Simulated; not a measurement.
# TaC: response to strain

Aim: deform TaC (equal xx and yy strain of +2 %) and compute stress, forces and field gradients with LAPW, PAW and all-electron datasets made for the crystal.

Program: an electronic-structure code. Level of theory: DFT LDA, scalar-relativistic. These are calculated values, not measurements.

**1. Starting point**

It takes space group Fm-3m (No. 225, cubic). Conventional cell: a = 4.454 Å, b = 4.454 Å, c = 4.454 Å, α = 90.00°, β = 90.00°, γ = 90.00°. Around Ta (site symmetry m-3m) lie 6 C at 2.23 Å. C (site symmetry m-3m) has 6 Ta at 2.23 Å as nearest neighbours.

Coordinates:

```
CELL_PARAMETERS angstrom
0.00000 2.22700 2.22700
2.22700 0.00000 2.22700
2.22700 2.22700 0.00000
ATOMIC_POSITIONS crystal
Ta 0.00000 0.00000 0.00000
C 0.50000 0.50000 0.50000
```

Atoms are numbered in the order of the input: Ta1, C2.

**2. After the deformation**

Space group Fm-3m before, I4/mmm after.

**3. Full-potential LAPW**

input.yaml

```yaml
crystal:
  lattice:
    - [0.0, 2.27154, 2.227]
    - [2.27154, 0.0, 2.227]
    - [2.27154, 2.27154, 0.0]
  atoms:
    - { symbol: Ta, position: [0.0, 0.0, 0.0] }
    - { symbol: C, position: [0.5, 0.5, 0.5] }
kpoints:
  mp_grid: { grid: [16, 16, 16] }
  band_path:
    path:
      - [0.0, 0.0, 0.0]
      - [0.0, 0.5, 0.5]
      - [0.25, 0.75, 0.5]
      - [0.0, 0.5, 0.0]
      - [0.0, 0.0, 0.0]
      - [0.5, 0.5, 0.0]
      - [0.38005, 0.61995, 0.0]
      - [-0.38005, 0.38005, 0.0]
      - [0.0, 0.0, 0.0]
    npoints: 5
scf:
  occupations: { method: fermi_dirac, width: 0.05 }
hamiltonian:
  xc: lda
  pseudopotentials: { kind: all_electron, lapw: { basis_error: 0.001 } }
output:
  forces: true
  stress: true
  eigenvalues: true
```

Command:

```
$ dft run input.yaml --threads 1 --pin off --max-ram 3072MiB --backend cpu --events-out ev --progress --plain --runs-dir out
```

The log of the run (excerpt; [...] marks lines left out):

```text
LAPW: plane waves up to 9.294 Å⁻¹, error target 1.0e-3 eV per atom; small_component_spin mean_spin; C in spheres of 0.915 Å, 6 of its electrons in bands, Dirac shells []; Ta in spheres of 1.312 Å, 43 of its electrons in bands, Dirac shells []
[...]
Pseudopotentials: kind: all_electron
Pseudopotential: Ta, LAPW, valence charge 43, Koelling and Harmon's equation, gaussian nucleus
Pseudopotential: C, LAPW, valence charge 6, Koelling and Harmon's equation, gaussian nucleus
Functional definition: SPW92
[...]
Crystal: 2 atoms, lattice volume = 22.982 Å³
Basis set: ecut = 329.1120871362004 eV, 323 PW (Γ), exchange–correlation at level 2
Bands: 30, of which v1, the nominal top of the filled ones, is band 25 counted from 1 (24 counted from 0)
Symmetry: 16 space group operations
Space group: I4/mmm (ITA 139), of the structure as read, at distance tolerance 2.8e-5 Å
k-points: 349 of 4096
[...]
SCF iter   1: F=—  HF=-425351.936581 eV  |F-HF|=—  |Δ(HF+E_count)|=         —  Δρ=1.36e-1  dr2=5.73e0  ethr=1.17e-2  ⟨swp⟩=2.0  Hψ=63116  notcnv=0
[...]
the basis was enlarged: its passes take 152.7 KiB over the memory plan, 1 of 1 planned eigensolver slots
[...]
SCF iter  10: F=-425349.855897 eV  HF=-425349.855897 eV  |F-HF|=3.10e-8  |Δ(HF+E_count)|=   1.07e-7  Δρ=1.10e-5  dr2=3.10e-8  ethr=9.97e-10  ⟨swp⟩=2.7  Hψ=31212  notcnv=0
[...]
NSCF: frozen V_eff on 41 k-points
SCF converged after 10 iterations
Free energy (F): -425349.855897 eV
[...]
E sigma→0 (E₀):  -425349.853899 eV
Entropy (-TS):   -0.003995 eV (-1.997 meV/atom)
Fermi energy:    23.738087 eV
[...]
--- Forces (eV/Å), atoms counted from 1 ---
  atom   1  Ta    -0.00000000     0.00000000     0.00000000
  atom   2  C      0.00000000     0.00000000    -0.00000000
[...]
--- Stress (GPa, compression-positive) ---
      -24.359829       0.000000       0.000000
        0.000000     -24.359829       0.000000
        0.000000       0.000000     -13.194278
  P = ⅓ Tr σ = -20.6380 GPa (-206.380 kbar)
--- Band table (eV; the first three rows and the last of 349) ---
[...]
```

Wall time 71 s (1 thread of Intel Xeon Platinum 8488C (Sapphire Rapids), shared host); peak memory 0.97 GiB.

Read from it: pressure -20.64 GPa; no gap.

**4. Frozen-core PAW**

input.yaml

```yaml
crystal:
  lattice:
    - [0.0, 2.27154, 2.227]
    - [2.27154, 0.0, 2.227]
    - [2.27154, 2.27154, 0.0]
  atoms:
    - { symbol: Ta, position: [0.0, 0.0, 0.0] }
    - { symbol: C, position: [0.5, 0.5, 0.5] }
kpoints:
  mp_grid: { grid: [16, 16, 16] }
scf:
  occupations: { method: fermi_dirac, width: 0.05 }
hamiltonian:
  xc: lda
  pseudopotentials: { kind: paw }
output:
  forces: true
  stress: true
  eigenvalues: true
  efg: { contact_densities: true }
```

Command:

```
$ dft run input.yaml --threads 1 --pin off --max-ram 3072MiB --backend cpu --events-out ev --progress --plain --runs-dir out
```

The log of the run (excerpt; [...] marks lines left out):

```text
Ta: output.efg is read without spin–orbit coupling, which moves field gradients at and beside such atoms by some per cent and up to a factor of two; PAW files take it under magnetization.noncollinear and magnetization.spin_orbit
[...]
Pseudopotentials: kind: paw
Pseudopotential: Ta, paw, valence charge 13, recommended cutoff 420 eV (normal)
Pseudopotential: C, paw, valence charge 4, recommended cutoff 420 eV (normal)
[... 1 set-up line as earlier in the session ...]
[...]
Crystal: 2 atoms, lattice volume = 22.982 Å³
Basis set: ecut = 420 eV, 459 PW (Γ)
Bands: 13, of which v1, the nominal top of the filled ones, is band 9 counted from 1 (8 counted from 0)
[... 2 set-up lines as earlier in the session ...]
k-points: 349 of 4096
[...]
--- Forces (eV/Å), atoms counted from 1 ---
  atom   1  Ta    -0.00000000     0.00000000    -0.00000000
  atom   2  C      0.00000000     0.00000000     0.00000000
[...]
--- Stress (GPa, compression-positive) ---
      -24.349765       0.000000       0.000000
        0.000000     -24.349765       0.000000
        0.000000       0.000000     -13.104736
  P = ⅓ Tr σ = -20.6014 GPa (-206.014 kbar)
--- PAW observables at the nuclei: V_zz in 10²¹ V/m², potentials from the cell's mean, atoms counted from 1 ---
  atom   1  Ta V_zz =    -9.723940   η = 0.0000   by run symmetry: allowed
            electrostatic potential = -14499.279041 V   contact ρ = 8123644.057780 e/Å³
  atom   2  C  V_zz =    -0.378232   η = 0.0000   by run symmetry: allowed
            electrostatic potential = -429.583213 V   contact ρ = 851.978839 e/Å³
--- Band table (eV; the first three rows and the last of 349) ---
  k-point 0: bands = ["-49.9652", "-16.2439", "-16.2439", "-16.2251", "4.4686", "17.4675", "17.4675", "17.6832", "18.3771", "18.3771", "18.4747", "19.2942", "19.5216"]
[...]
```

Run time: 7.7 s. Hardware: 1 thread of Intel Xeon Platinum 8488C (Sapphire Rapids), shared host; peak memory 0.48 GiB.

This run gives: pressure -20.60 GPa; no gap; Vzz Ta1 -9.72 (η = 0.00), C2 -0.38 (η = 0.00) (10²¹ V/m²).

**5. Datasets made for this crystal**

input.yaml, as its differences from that of step 4:

```diff
@@ -14,3 +14,3 @@
   xc: lda
-  pseudopotentials: { kind: paw }
+  pseudopotentials: { kind: all_electron, datasets: crystal }
 output:
```

Command:

```
$ dft run input.yaml --threads 1 --pin off --max-ram 3072MiB --backend cpu --events-out ev --progress --plain --runs-dir out
```

The log of the run (excerpt; [...] marks lines left out):

```text
[...]
band count auto-derived: 22 (N_el = 31.0; filled up to band 16; 20 by the electrons, moments and atoms)
Ta: output.efg is read without spin–orbit coupling, which moves field gradients at and beside such atoms by some per cent and up to a factor of two; PAW files take it under magnetization.noncollinear and magnetization.spin_orbit
[...]
[... 1 set-up line as earlier in the session ...]
Pseudopotential: Ta, paw, valence charge 27, recommended cutoff 460 eV (normal), Koelling and Harmon's equation, gaussian nucleus
Pseudopotential: C, paw, valence charge 4, recommended cutoff 460 eV (normal), Koelling and Harmon's equation, gaussian nucleus
[... 1 set-up line as earlier in the session ...]
[...]
Crystal: 2 atoms, lattice volume = 22.982 Å³
Basis set: ecut = 460 eV, 531 PW (Γ)
Bands: 22, of which v1, the nominal top of the filled ones, is band 16 counted from 1 (15 counted from 0)
[... 1 set-up line as earlier in the session ...]
[...]
  atom   1  Ta    -0.00000000     0.00000000     0.00000000
  atom   2  C      0.00000000     0.00000000     0.00000000
[...]
--- Stress (GPa, compression-positive) ---
      -24.362864       0.000000       0.000000
        0.000000     -24.362864       0.000000
        0.000000      -0.000000     -13.199836
  P = ⅓ Tr σ = -20.6419 GPa (-206.419 kbar)
--- PAW observables at the nuclei: V_zz in 10²¹ V/m², potentials from the cell's mean, atoms counted from 1 ---
  atom   1  Ta V_zz =    -9.282199   η = 0.0000   by run symmetry: allowed
            electrostatic potential = -14493.295014 V   contact ρ = 8119511.643170 e/Å³
  atom   2  C  V_zz =    -0.373292   η = 0.0000   by run symmetry: allowed
            electrostatic potential = -427.541538 V   contact ρ = 852.126182 e/Å³
--- Band table (eV; the first three rows and the last of 349) ---
  k-point 0: bands = ["-45.0430", "-11.3290", "-11.3290", "-11.3114", "3.1053", "3.1053", "3.1071", "3.1158", "3.1501", "3.1501", "3.1501", "9.3844", "22.3827", "22.3827", "22.5989", "23.2984", "23.2984", "23.3969", "24.2081", "24.4346"]
[...]
```

Run time: 67 s. Hardware: 1 thread of Intel Xeon Platinum 8488C (Sapphire Rapids), shared host; peak memory 1.2 GiB.

In short: pressure -20.64 GPa; no gap; Vzz Ta1 -9.28 (η = 0.00), C2 -0.37 (η = 0.00) (10²¹ V/m²).

**6. Stress and forces compared**

Stress (GPa, compression positive):

| method | xx | yy | zz | yz | xz | xy |
| --- | --- | --- | --- | --- | --- | --- |
| LAPW | -24.36 | -24.36 | -13.19 | 0.00 | 0.00 | 0.00 |
| PAW | -24.35 | -24.35 | -13.10 | 0.00 | 0.00 | 0.00 |
| crystal datasets | -24.36 | -24.36 | -13.20 | 0.00 | 0.00 | 0.00 |

| method | pressure (GPa) | Vzz Ta1 (10²¹ V/m²) | Vzz C2 (10²¹ V/m²) | SCF cycles, all passes |
| --- | --- | --- | --- | --- |
| LAPW | -20.64 | – | – | 10 |
| PAW | -20.60 | -9.72 | -0.38 | 6 |
| crystal datasets | -20.64 | -9.28 | -0.37 | 10 |

**7. What came out**

| quantity | value |
| --- | --- |
| pressure | LAPW -20.64, PAW -20.60, crystal datasets -20.64 GPa |
| largest shear or deviatoric stress (LAPW) | 7.44 GPa |

The largest part of the stress beyond the pressure is 7.44 GPa in size, in the zz component; the atoms are carried along and not relaxed. No run of the undeformed cell stands beside it, so the pressure holds what the given cell had before the change. PAW: stress within 0.09 GPa of LAPW. Crystal datasets: stress within 0.01 GPa of LAPW. Spin-orbit coupling is left out, though the cell holds Ta; in elements this heavy it can shift bands and gaps by tenths of an eV.
